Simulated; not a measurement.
# KSiRu: a trial structure relaxed, part 3 of 3

Aim: relax a trial structure of KSiRu and see where it ends.

DFT PBE, scalar-relativistic, plane waves, PAW.

### Step 4. Spin check on a coarse mesh

input.yaml reads:

```yaml
crystal:
  lattice:
    - [4.5440694025, 0.0, 0.0]
    - [0.0, 4.5440694025, 0.0]
    - [0.0, 0.0, 28.683148]
  atoms:
    - { symbol: K, position: [0.0, 0.0, 0.2930605714] }
    - { symbol: Si, position: [0.5, 0.5, 0.3381667149] }
    - { symbol: Ru, position: [0.5, 0.5, 0.2651178422], spin: 1.0 }
  periodic: [true, true, false]
basis:
  ecutwfc: 420
kpoints:
  mp_grid: { grid: [4, 4, 1] }
hamiltonian:
  xc: pbe
scf:
  occupations: { method: gaussian, width: 0.1 }
  lower_state_search: "off"
output:
  forces: true
  stress: true
  eigenvalues: true
  populations: true
magnetization:
  spin_polarized: true
```

Started as:

```bash
dft run input.yaml --threads 1 --pin off --max-ram 2048MiB --backend cpu --events-out ev --progress --plain --runs-dir out
```

Standard output, shortened:

```text
[...]
SCF converged after 22 iterations
Magnetization: -0.0000 μB (14.5000 up, 14.5000 down)
Absolute magnetization: 0.0000 μB (∫|ρ↑−ρ↓|, with the PAW one-centre terms)
Spin contamination: 0.0000 ħ² per cell (⟨S²⟩ above its minimum at these occupations)
[...]
--- Band table (eV; the first three rows and the last of 12) ---
  k-point 0 ↑: bands = ["-75.2619", "-45.8323", "-45.1043", "-45.1043", "-33.8614", "-17.4731", "-17.3460", "-17.3460", "-10.9027", "-5.7440", "-5.4515", "-5.4515", "-5.1867", "-4.6506", "-4.1786", "-2.5258", "-2.0644", "-2.0644", "-0.3564"]
[...]
--- Löwdin populations: 3 sites ---
  site symbol       q [e]    m [muB]
     0      K      8.3357     0.0000
     1     Si      4.0718     0.0000
     2     Ru     16.4324    -0.0000
  spilling = 0.005520 (of n_electrons = 29.000000)
```

Wall time 30 s (1 thread of Arm Neoverse V1, shared host); peak memory 0.64 GiB.

By site:

| atom | Löwdin electrons |
| --- | --- |
| K1 | 8.34 |
| Si2 | 4.07 |
| Ru3 | 16.43 |

The Löwdin counts miss 0.16 of the 29 electrons, which the atomic orbitals do not span, so they are no charges.

The same cell is solved with trial moments on Ru. The largest site moment that stays is 0.00 μB and the cell's total 0.00 μB. The workflow keeps spin only above 0.25 μB on a site, so the next run goes without spin.

### Step 5. Relaxation on the finer mesh

The end of the coarse run is the new start.

input.yaml reads:

```yaml
crystal:
  lattice:
    - [4.5440694025, 0.0, 0.0]
    - [0.0, 4.5440694025, 0.0]
    - [0.0, 0.0, 28.683148]
  atoms:
    - { symbol: K, position: [0.0, 0.0, 0.2930605714] }
    - { symbol: Si, position: [0.5, 0.5, 0.3381667149] }
    - { symbol: Ru, position: [0.5, 0.5, 0.2651178422] }
  periodic: [true, true, false]
basis:
  ecutwfc: 420
kpoints:
  mp_grid: { grid: [10, 10, 1] }
hamiltonian:
  xc: pbe
scf:
  occupations: { method: gaussian, width: 0.1 }
output:
  forces: true
  stress: true
  eigenvalues: true
  write_density: true
  write_potential: true
  elf: true
  volumetric_format: npy
relax:
  adjacent_minimum: "off"
  f_tol: 0.01
  max_steps: 80
  cell: { stress_2d_tol: 0.02 }
```

Started as:

```bash
dft run input.yaml --threads 1 --pin off --max-ram 2048MiB --backend cpu --events-out ev --progress --plain --runs-dir out
```

Standard output, shortened:

```text
Warning: RAYON_NUM_THREADS=1 ignored (pool sized by the plan → 1); use --threads N
[...]
[... 5 set-up lines as earlier in the session ...]
[...]
Crystal: 3 atoms, lattice volume = 592.266 Å³
Basis set: ecut = 420 eV, 11583 PW (Γ), exchange–correlation on 64×64×384 points (8 copies of the dense FFT grid, shifted against one another)
[...]
WARN: The output density's exchange-correlation potential varies sharply where the density is thin. Do not read a vacuum level from v_tot or v_xc, or from such a field of the output density. On a cell that repeats whose density bears no net charge and no dipole along the vacuum's axis use [...]
--- Relaxed structure (4 steps of the walk, 4 accepted, 1 SCFs on fresh bases) ---
  F+E_penalty+E_count = -8047.54165061 eV   max|allowed force component| = 1.026e-3 eV/Å   (the final SCF, on the basis selected at the relaxed cell)
  cell:  # Å, volume = 594.3896 Å³
    - [4.552208922951488, 0.0, -1.5042949826461402e-129]
    - [0.0, 4.552208922951488, 0.0]
    - [-9.495434994711588e-129, 0.0, 28.683148]
  atoms:
    - { symbol: K, position: [7.121841740188546e-35, 0.0, 0.2925517668963189] }
    - { symbol: Si, position: [0.5, 0.5, 0.33841050094847736] }
    - { symbol: Ru, position: [0.5, 0.5, 0.2653828606552038] }
```

Run time: 2.3 min. Hardware: 1 thread of Arm Neoverse V1, shared host; peak memory 0.69 GiB.

Relaxation path:

| step | energy from step 1 (eV/cell) | largest force component (eV/Å) | area (Å²) |
| --- | --- | --- | --- |
| 1 | 0.0000 | 0.0116 | 20.649 |
| 2 | -0.0001 | 0.0060 | 20.664 |
| 3 | -0.0001 | 0.0149 | 20.721 |
| 4 | -0.0001 | 0.0010 | 20.723 |
| 5 | -0.0002 | 0.0010 | 20.723 |

Step 1 is the start. The plane-wave basis is chosen anew at step 5, where the geometry repeats and the energy can jump.

|  | before | after |
| --- | --- | --- |
| a (Å) | 4.544 | 4.552 |
| b (Å) | 4.544 | 4.552 |
| γ (°) | 90.0 | 90.0 |
| area (Å²/atom) | 6.88 | 6.91 |
| thickness between outermost nuclei (Å) | 2.10 | 2.09 |
| shortest distance (Å) | 2.095 | 2.095 |
| layer group | p4mm (No. 55) | p4mm (No. 55) |

Density in a lattice plane of the grid's cell (edges 4.55 and 28.68 Å, at 0.500 of the third edge), which holds Si and Ru.

Ten even steps from ' ' (0.00 e/Å³) to '@' (7.16 e/Å³):
```
            
            
            
            
            
            
            
            
            
            
            
            
            
      ..    
    ..@@..  
            
            
            
            
            
```
Columns run along the first of these edges and rows up along the second, over one cell in 6 and 20 even steps from the bottom left corner. Atoms in the plane (fractional): Si at (0.50, 0.34), Ru at (0.50, 0.27).

ELF in the same plane.

Values, 12 rows by 6 columns:
```
0.00 0.00 0.00 0.00 0.00 0.00
0.00 0.00 0.00 0.00 0.00 0.00
0.00 0.00 0.00 0.00 0.00 0.00
0.00 0.00 0.00 0.00 0.00 0.00
0.00 0.00 0.00 0.00 0.00 0.00
0.00 0.00 0.00 0.00 0.00 0.00
0.00 0.12 0.69 0.82 0.69 0.12
0.06 0.54 0.66 0.37 0.66 0.54
0.34 0.21 0.40 0.68 0.40 0.21
0.01 0.02 0.02 0.03 0.02 0.02
0.00 0.00 0.00 0.00 0.00 0.00
0.00 0.00 0.00 0.00 0.00 0.00
```
Columns run along the first of these edges and rows up along the second, over one cell in 6 and 12 even steps from the bottom left corner. Atoms in the plane (fractional): Si at (0.50, 0.34), Ru at (0.50, 0.27).

Both are smooth fields of the valence electrons: close to the nuclei they are not physical.

The highest ELF values outside the cores: 0.98 beside Si, off the lines to its neighbours, 1.1 Å from Si.

### Step 6. Changed: occupations.method cold, occupations.width 0.05, scf.algorithm direct_min

input.yaml: that of step 5 with these lines changed.

```diff
@@ -17,11 +17,8 @@
 scf:
-  occupations: { method: gaussian, width: 0.1 }
+  occupations: { method: cold, width: 0.05 }
+  algorithm: direct_min
 output:
   forces: true
+  eigenvalues: true
   stress: true
-  eigenvalues: true
-  write_density: true
-  write_potential: true
-  elf: true
-  volumetric_format: npy
 relax:
```

Started as:

```bash
dft run input.yaml --threads 1 --pin off --max-ram 2048MiB --backend cpu --events-out ev --progress --plain --runs-dir out
```

Standard output, shortened:

```text
Warning: RAYON_NUM_THREADS=1 ignored (pool sized by the plan → 1); use --threads N
[...]
[... 5 set-up lines as earlier in the session ...]
[...]
Crystal: 3 atoms, lattice volume = 592.266 Å³
[...]
  cell:  # Å, volume = 594.0787 Å³
    - [4.55101820200412, -1.3026364090185663e-35, -2.0754349143357426e-131]
    - [-1.3026364090185663e-35, 4.55101820200412, 0.0]
    - [-1.3100593661599433e-130, 0.0, 28.683148]
  atoms:
    - { symbol: K, position: [2.078468535760179e-35, 2.4112614625784148e-167, 0.29264914599286607] }
    - { symbol: Si, position: [0.5000000000000001, 0.5000000000000001, 0.33836273324229704] }
    - { symbol: Ru, position: [0.5000000000000001, 0.5000000000000001, 0.26533324926483687] }
```

Wall time 4.3 min (1 thread of Arm Neoverse V1, shared host); peak memory 0.76 GiB.

| run | ending | energy change | gap (eV) | force (eV/Å) | cycles | time |
| --- | --- | --- | --- | --- | --- | --- |
| step 5 | converged | 0 | 0.00 | 0.00 | - | 2.3 min |
| variant | converged | +0.2 meV/atom (σ→0) | 0.00 | 0.00 | 51 | 4.3 min |

Changing the smearing and solver moves the energy by +0.2 meV/atom (σ→0 values), and the final volume goes from 594.39 to 594.08 Å³.

### Step 7. What came out

This closing draws on all 3 parts. Changes of volume or cell count from the first structure of part 1.

| quantity | value |
| --- | --- |
| symmetry at the end (tolerance 0.05 Å) | layer group p4mm (No. 55) |
| relaxed cell | a = 4.552 Å, b = 4.552 Å, γ = 90.0° |
| area | 6.91 Å²/atom |
| thickness between outermost nuclei | 2.09 Å |
| energy over the elements | +1.58 eV/atom |
| gap on the mesh | none (metal) |

What this shows: The layer group p4mm (No. 55) is kept, and the area per atom shrinks by 15.8 % from the first guess. With a positive formation energy it can't be a ground state. No finished test with a distortion of lower symmetry is shown, so the end may be a saddle point. Other magnetic orders were not searched. The last relaxation has no spin, and with this many d or unpaired electrons a magnetic state may lie lower.
